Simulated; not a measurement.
# FH2MoNOS: a short trajectory

What does FH2MoNOS do in its first 15 fs with a Langevin thermostat, with the temperature set to 500 K?

Computed with an electronic-structure code, Gaussian basis. Level: revPBE/def2-SVP with D3(BJ) with three-body dispersion.

1 further run of the same task is left out (for a known fault of the program).

### Step 1. Structure used throughout

An earlier PBE0-D4 in a triple-zeta def2 set relaxation fixed the geometry. Mo takes the def2 core potential; no spin-orbit term is included.

7 atoms, charge 0, spin multiplicity 1.

Atoms are counted from 1 here; the program's logs count them from 0.

Bond lengths: N1–Mo2 1.906 Å, N1–H6 1.010 Å, N1–H7 1.010 Å, Mo2–O3 1.667 Å, Mo2–F4 1.849 Å, Mo2–S5 2.109 Å. Angles: Mo2–N1–H6 122.0°, Mo2–N1–H7 124.5°, H6–N1–H7 112.0°, N1–Mo2–O3 107.4°, N1–Mo2–F4 110.3°, N1–Mo2–S5 107.9°, O3–Mo2–F4 110.3°, O3–Mo2–S5 110.7°, F4–Mo2–S5 110.2°.

Geometry (Å):

```mol
FH2MoNOS
  3D, bonds by distance, orders not assigned

  7  6  0  0  0  0  0  0  0  0999 V2000
   -0.6908    0.7501    0.5799 N   0  0
    0.4129   -0.5402   -0.2855 Mo  0  0
    1.7962   -0.7073    0.6297 O   0  0
   -0.4717   -2.1585   -0.4122 F   0  0
    0.8743    0.1897   -2.2093 S   0  0
   -0.5683    0.9942    1.5527 H   0  0
   -1.2913    1.4039    0.0992 H   0  0
  1  2  8  0
  2  3  8  0
  2  4  8  0
  2  5  8  0
  1  6  8  0
  1  7  8  0
M  END
```

### Step 2. The run

Input file in.yaml:

```yaml
crystal:
  periodic: [false, false, false]
  atoms:
    - {symbol: N, position_ang: [-0.690789, 0.750148, 0.579890]}
    - {symbol: Mo, position_ang: [0.412864, -0.540229, -0.285468]}
    - {symbol: O, position_ang: [1.796165, -0.707267, 0.629748]}
    - {symbol: F, position_ang: [-0.471741, -2.158538, -0.412231]}
    - {symbol: S, position_ang: [0.874324, 0.189721, -2.209343]}
    - {symbol: H, position_ang: [-0.568281, 0.994247, 1.552654]}
    - {symbol: H, position_ang: [-1.291343, 1.403919, 0.099150]}
basis:
  gaussian: {orbitals: def2-SVP}
hamiltonian: {xc: {name: revPBE}, dispersion: d3bjatm}
md: {timestep: 0.5 fs, n_steps: 30, ensemble: nvt_langevin, temperature: 500, initial_velocities: maxwell_boltzmann, friction: 0.01, seed: 400}
```

The run is started by

```sh
$ dft run in.yaml --threads 4 --pin off --events-out ev --progress --plain --max-ram 10444MiB
```

The log of the run:

```text
Functional definition: revPBE
  name "revPBE"
  cite "Zhang & Yang, Phys. Rev. Lett. 80, 890 (1998) doi:10.1103/PhysRevLett.80.890"
  cite "Perdew, Burke & Ernzerhof, Phys. Rev. Lett. 77, 3865 (1996) doi:10.1103/PhysRevLett.77.3865"
  parameter kappa = 1.245
  parameter beta = 0.06672455060314922
  exchange = pbe_x(kappa = kappa, mu = beta*pi^2/3)
  correlation = pbe_c(beta = beta)
1087 factors; their error is unknown
mean field evaluation 1: about -18957.4083 eV, gradient 8.8e1 eV
mean field evaluation 2: about -18722.6590 eV, gradient 2.9e2 eV
mean field evaluation 4: about -18959.7569 eV, gradient 7.1e1 eV
mean field evaluation 8: about -18972.0870 eV, gradient 7.1e0 eV
mean field evaluation 16: about -18972.1354 eV, gradient 2.4e-3 eV
mean field -18972.13538207 eV, -697.2131155160 hartree, gradient 3.9e-5 eV, S^2 0.000000; 0 other end points of the search recorded, 0 dependent functions left out
the calculation of the forces begins
reference -18972.13546788 eV, -697.2131186691 hartree; 28, 28 occupied and 73, 73 virtual orbitals, 1087 factors
md step     0: t =     0.00 fs  T =   428.6 K  F+E_penalty+E_count = -18972.58821283 eV  E_kin = 0.387780 eV  (32 SCF iters)
these checks for a lower state are left out or cut short: starts, cluster_reference, orbital_swaps, neighbouring_geometries, increment
1087 factors; their error is unknown
mean field -18972.09507841 eV, -697.2116343836 hartree, gradient 1.2e-5 eV, S^2 0.000000; 0 other end points of the search recorded, 0 dependent functions left out
the calculation of the forces begins
reference -18972.09516429 eV, -697.2116375397 hartree; 28, 28 occupied and 73, 73 virtual orbitals, 1087 factors
md step     1: t =     0.50 fs  T =   394.2 K  F+E_penalty+E_count = -18972.54878898 eV  E_kin = 0.356687 eV  (36 SCF iters, 9 dispersion substeps)
these checks for a lower state are left out or cut short: starts, cluster_reference, orbital_swaps, neighbouring_geometries, increment
1087 factors; their error is unknown
mean field evaluation 32: about -18972.0475 eV, gradient 8.2e-5 eV
mean field -18972.04753440 eV, -697.2098871737 hartree, gradient 1.2e-5 eV, S^2 0.000000; 0 other end points of the search recorded, 0 dependent functions left out
the calculation of the forces begins
reference -18972.04762035 eV, -697.2098903322 hartree; 28, 28 occupied and 73, 73 virtual orbitals, 1087 factors
md step     2: t =     1.00 fs  T =   350.8 K  F+E_penalty+E_count = -18972.50201793 eV  E_kin = 0.317436 eV  (36 SCF iters, 9 dispersion substeps)
[... from here on, the SCF cycles and remarks between the steps are left out ...]
md step     3: t =     1.50 fs  T =   341.8 K  F+E_penalty+E_count = -18972.46325280 eV  E_kin = 0.309231 eV  (36 SCF iters, 9 dispersion substeps)
md step     4: t =     2.00 fs  T =   305.7 K  F+E_penalty+E_count = -18972.45123233 eV  E_kin = 0.276587 eV  (35 SCF iters, 9 dispersion substeps)
md step     5: t =     2.50 fs  T =   300.7 K  F+E_penalty+E_count = -18972.46713165 eV  E_kin = 0.272086 eV  (36 SCF iters, 9 dispersion substeps)
md step     6: t =     3.00 fs  T =   298.0 K  F+E_penalty+E_count = -18972.49317852 eV  E_kin = 0.269596 eV  (36 SCF iters, 9 dispersion substeps)
md step     7: t =     3.50 fs  T =   308.9 K  F+E_penalty+E_count = -18972.51356958 eV  E_kin = 0.279459 eV  (36 SCF iters, 9 dispersion substeps)
md step     8: t =     4.00 fs  T =   307.1 K  F+E_penalty+E_count = -18972.51843878 eV  E_kin = 0.277879 eV  (36 SCF iters, 9 dispersion substeps)
md step     9: t =     4.50 fs  T =   333.9 K  F+E_penalty+E_count = -18972.50635572 eV  E_kin = 0.302099 eV  (36 SCF iters, 9 dispersion substeps)
md step    10: t =     5.00 fs  T =   302.0 K  F+E_penalty+E_count = -18972.47911930 eV  E_kin = 0.273224 eV  (36 SCF iters, 9 dispersion substeps)
md step    11: t =     5.50 fs  T =   277.7 K  F+E_penalty+E_count = -18972.44588625 eV  E_kin = 0.251267 eV  (36 SCF iters, 9 dispersion substeps)
md step    12: t =     6.00 fs  T =   265.9 K  F+E_penalty+E_count = -18972.41992813 eV  E_kin = 0.240576 eV  (36 SCF iters, 9 dispersion substeps)
md step    13: t =     6.50 fs  T =   279.6 K  F+E_penalty+E_count = -18972.40792784 eV  E_kin = 0.253018 eV  (36 SCF iters, 9 dispersion substeps)
md step    14: t =     7.00 fs  T =   269.3 K  F+E_penalty+E_count = -18972.41113638 eV  E_kin = 0.243711 eV  (35 SCF iters, 9 dispersion substeps)
md step    15: t =     7.50 fs  T =   277.4 K  F+E_penalty+E_count = -18972.43188344 eV  E_kin = 0.250974 eV  (36 SCF iters, 9 dispersion substeps)
md step    16: t =     8.00 fs  T =   330.5 K  F+E_penalty+E_count = -18972.46648062 eV  E_kin = 0.299042 eV  (36 SCF iters, 9 dispersion substeps)
md step    17: t =     8.50 fs  T =   333.9 K  F+E_penalty+E_count = -18972.50252675 eV  E_kin = 0.302075 eV  (33 SCF iters, 9 dispersion substeps)
md step    18: t =     9.00 fs  T =   344.6 K  F+E_penalty+E_count = -18972.52561750 eV  E_kin = 0.311778 eV  (36 SCF iters, 9 dispersion substeps)
md step    19: t =     9.50 fs  T =   318.9 K  F+E_penalty+E_count = -18972.53127135 eV  E_kin = 0.288547 eV  (36 SCF iters, 9 dispersion substeps)
md step    20: t =    10.00 fs  T =   310.8 K  F+E_penalty+E_count = -18972.52357407 eV  E_kin = 0.281193 eV  (36 SCF iters, 9 dispersion substeps)
md step    21: t =    10.50 fs  T =   324.2 K  F+E_penalty+E_count = -18972.50947557 eV  E_kin = 0.293382 eV  (36 SCF iters, 9 dispersion substeps)
md step    22: t =    11.00 fs  T =   328.7 K  F+E_penalty+E_count = -18972.49789749 eV  E_kin = 0.297408 eV  (36 SCF iters, 9 dispersion substeps)
md step    23: t =    11.50 fs  T =   338.1 K  F+E_penalty+E_count = -18972.49761516 eV  E_kin = 0.305892 eV  (36 SCF iters, 9 dispersion substeps)
md step    24: t =    12.00 fs  T =   365.1 K  F+E_penalty+E_count = -18972.51257361 eV  E_kin = 0.330390 eV  (35 SCF iters, 9 dispersion substeps)
md step    25: t =    12.50 fs  T =   415.8 K  F+E_penalty+E_count = -18972.53701237 eV  E_kin = 0.376245 eV  (36 SCF iters, 9 dispersion substeps)
md step    26: t =    13.00 fs  T =   441.2 K  F+E_penalty+E_count = -18972.56212612 eV  E_kin = 0.399243 eV  (36 SCF iters, 9 dispersion substeps)
md step    27: t =    13.50 fs  T =   516.2 K  F+E_penalty+E_count = -18972.57977885 eV  E_kin = 0.467029 eV  (36 SCF iters, 9 dispersion substeps)
md step    28: t =    14.00 fs  T =   536.2 K  F+E_penalty+E_count = -18972.57955238 eV  E_kin = 0.485143 eV  (36 SCF iters, 9 dispersion substeps)
md step    29: t =    14.50 fs  T =   506.5 K  F+E_penalty+E_count = -18972.56137061 eV  E_kin = 0.458309 eV  (36 SCF iters, 9 dispersion substeps)
these checks for a lower state are left out or cut short: starts, cluster_reference, orbital_swaps, neighbouring_geometries, increment
1087 factors; their error is unknown
mean field -18972.08364461 eV, -697.2112141993 hartree, gradient 1.3e-5 eV, S^2 0.000000; 0 other end points of the search recorded, 0 dependent functions left out
the calculation of the forces begins
reference -18972.08373013 eV, -697.2112173420 hartree; 28, 28 occupied and 73, 73 virtual orbitals, 1087 factors
1087 factors; their error is unknown
mean field evaluation 256: about -18972.0836 eV, gradient 2.1e-5 eV
mean field -18972.08364461 eV, -697.2112141993 hartree, gradient 2.1e-5 eV, S^2 0.000000; 1 other end points of the search recorded, 0 dependent functions left out
the calculation of the forces begins
reference -18972.08373013 eV, -697.2112173420 hartree; 28, 28 occupied and 73, 73 virtual orbitals, 1087 factors
md step    30: t =    15.00 fs  T =   501.9 K  F+E_penalty+E_count = -18972.53377852 eV  E_kin = 0.454090 eV  (35 SCF iters, 9 dispersion substeps)
Total energy: -18972.53386404 eV, -697.2277594581 hartree
Atom 0 at    -0.581725     0.857087     0.562890 Å, force    -1.175546     1.705193     0.784275 eV/Å
Atom 1 at     0.405736    -0.542437    -0.279038 Å, force     1.306646    -0.096454     1.021003 eV/Å
Atom 2 at     1.875849    -0.785373     0.562650 Å, force    -0.659789     0.259912    -0.245748 eV/Å
Atom 3 at    -0.494407    -2.151754    -0.342311 Å, force    -0.527767    -0.610631    -0.077184 eV/Å
Atom 4 at     0.821390     0.182113    -2.210275 Å, force     0.158841     0.225970    -1.094238 eV/Å
Atom 5 at    -0.392809     1.252560     1.521452 Å, force    -0.096167    -0.560598    -0.863824 eV/Å
Atom 6 at    -1.276572     1.506373     0.083227 Å, force     0.993782    -0.923393     0.475716 eV/Å
Dipole moment:    -0.522372     0.546891     0.363677 e Å
```

Run time: 35 s. Hardware: 4 threads of Arm Neoverse V1, shared host.

### Step 3. Frames and traces

Every 2 steps, with energies from the start:

| time (fs) | T (K) | potential (meV) | N1–H7 (Å) |
| --- | --- | --- | --- |
| 0.0 | 429 | 0.0 | 1.010 |
| 1.0 | 351 | 86.2 | 0.979 |
| 2.0 | 306 | 137.0 | 0.971 |
| 3.0 | 298 | 95.0 | 0.991 |
| 4.0 | 307 | 69.8 | 1.025 |
| 5.0 | 302 | 109.1 | 1.057 |
| 6.0 | 266 | 168.3 | 1.077 |
| 7.0 | 269 | 177.1 | 1.077 |
| 8.0 | 330 | 121.7 | 1.057 |
| 9.0 | 345 | 62.6 | 1.026 |
| 10.0 | 311 | 64.6 | 0.998 |
| 11.0 | 329 | 90.3 | 0.985 |
| 12.0 | 365 | 75.6 | 0.993 |
| 13.0 | 441 | 26.1 | 1.015 |
| 14.0 | 536 | 8.7 | 1.043 |
| 15.0 | 502 | 54.4 | 1.065 |

Positions (Å) and forces (eV/Å) at 15.0 fs:

```xyz
7

N    -0.582    0.857    0.563   -1.176    1.705    0.784
Mo    0.406   -0.542   -0.279    1.307   -0.096    1.021
O     1.876   -0.785    0.563   -0.660    0.260   -0.246
F    -0.494   -2.152   -0.342   -0.528   -0.611   -0.077
S     0.821    0.182   -2.210    0.159    0.226   -1.094
H    -0.393    1.253    1.521   -0.096   -0.561   -0.864
H    -1.277    1.506    0.083    0.994   -0.923    0.476
```

### Step 4. Results

```
                         quantity                          value
                           length             30 steps of 0.5 fs
temperature, first and last frame                     429, 502 K
         temperature, second half  mean 387 K, from 277 to 536 K
           swing of the potential                        180 meV
                   range of N1–H7               0.971 to 1.079 Å
```

In words: The temperature starts at 429 K and ranges from 266 to 536 K; in so small a system it swings widely. The first value differs from the one set because the log counts other degrees of freedom than the draw of velocities did. N1–H7 swings most, by 0.11 Å; no bond breaks. A run of 15 fs gives no averages.
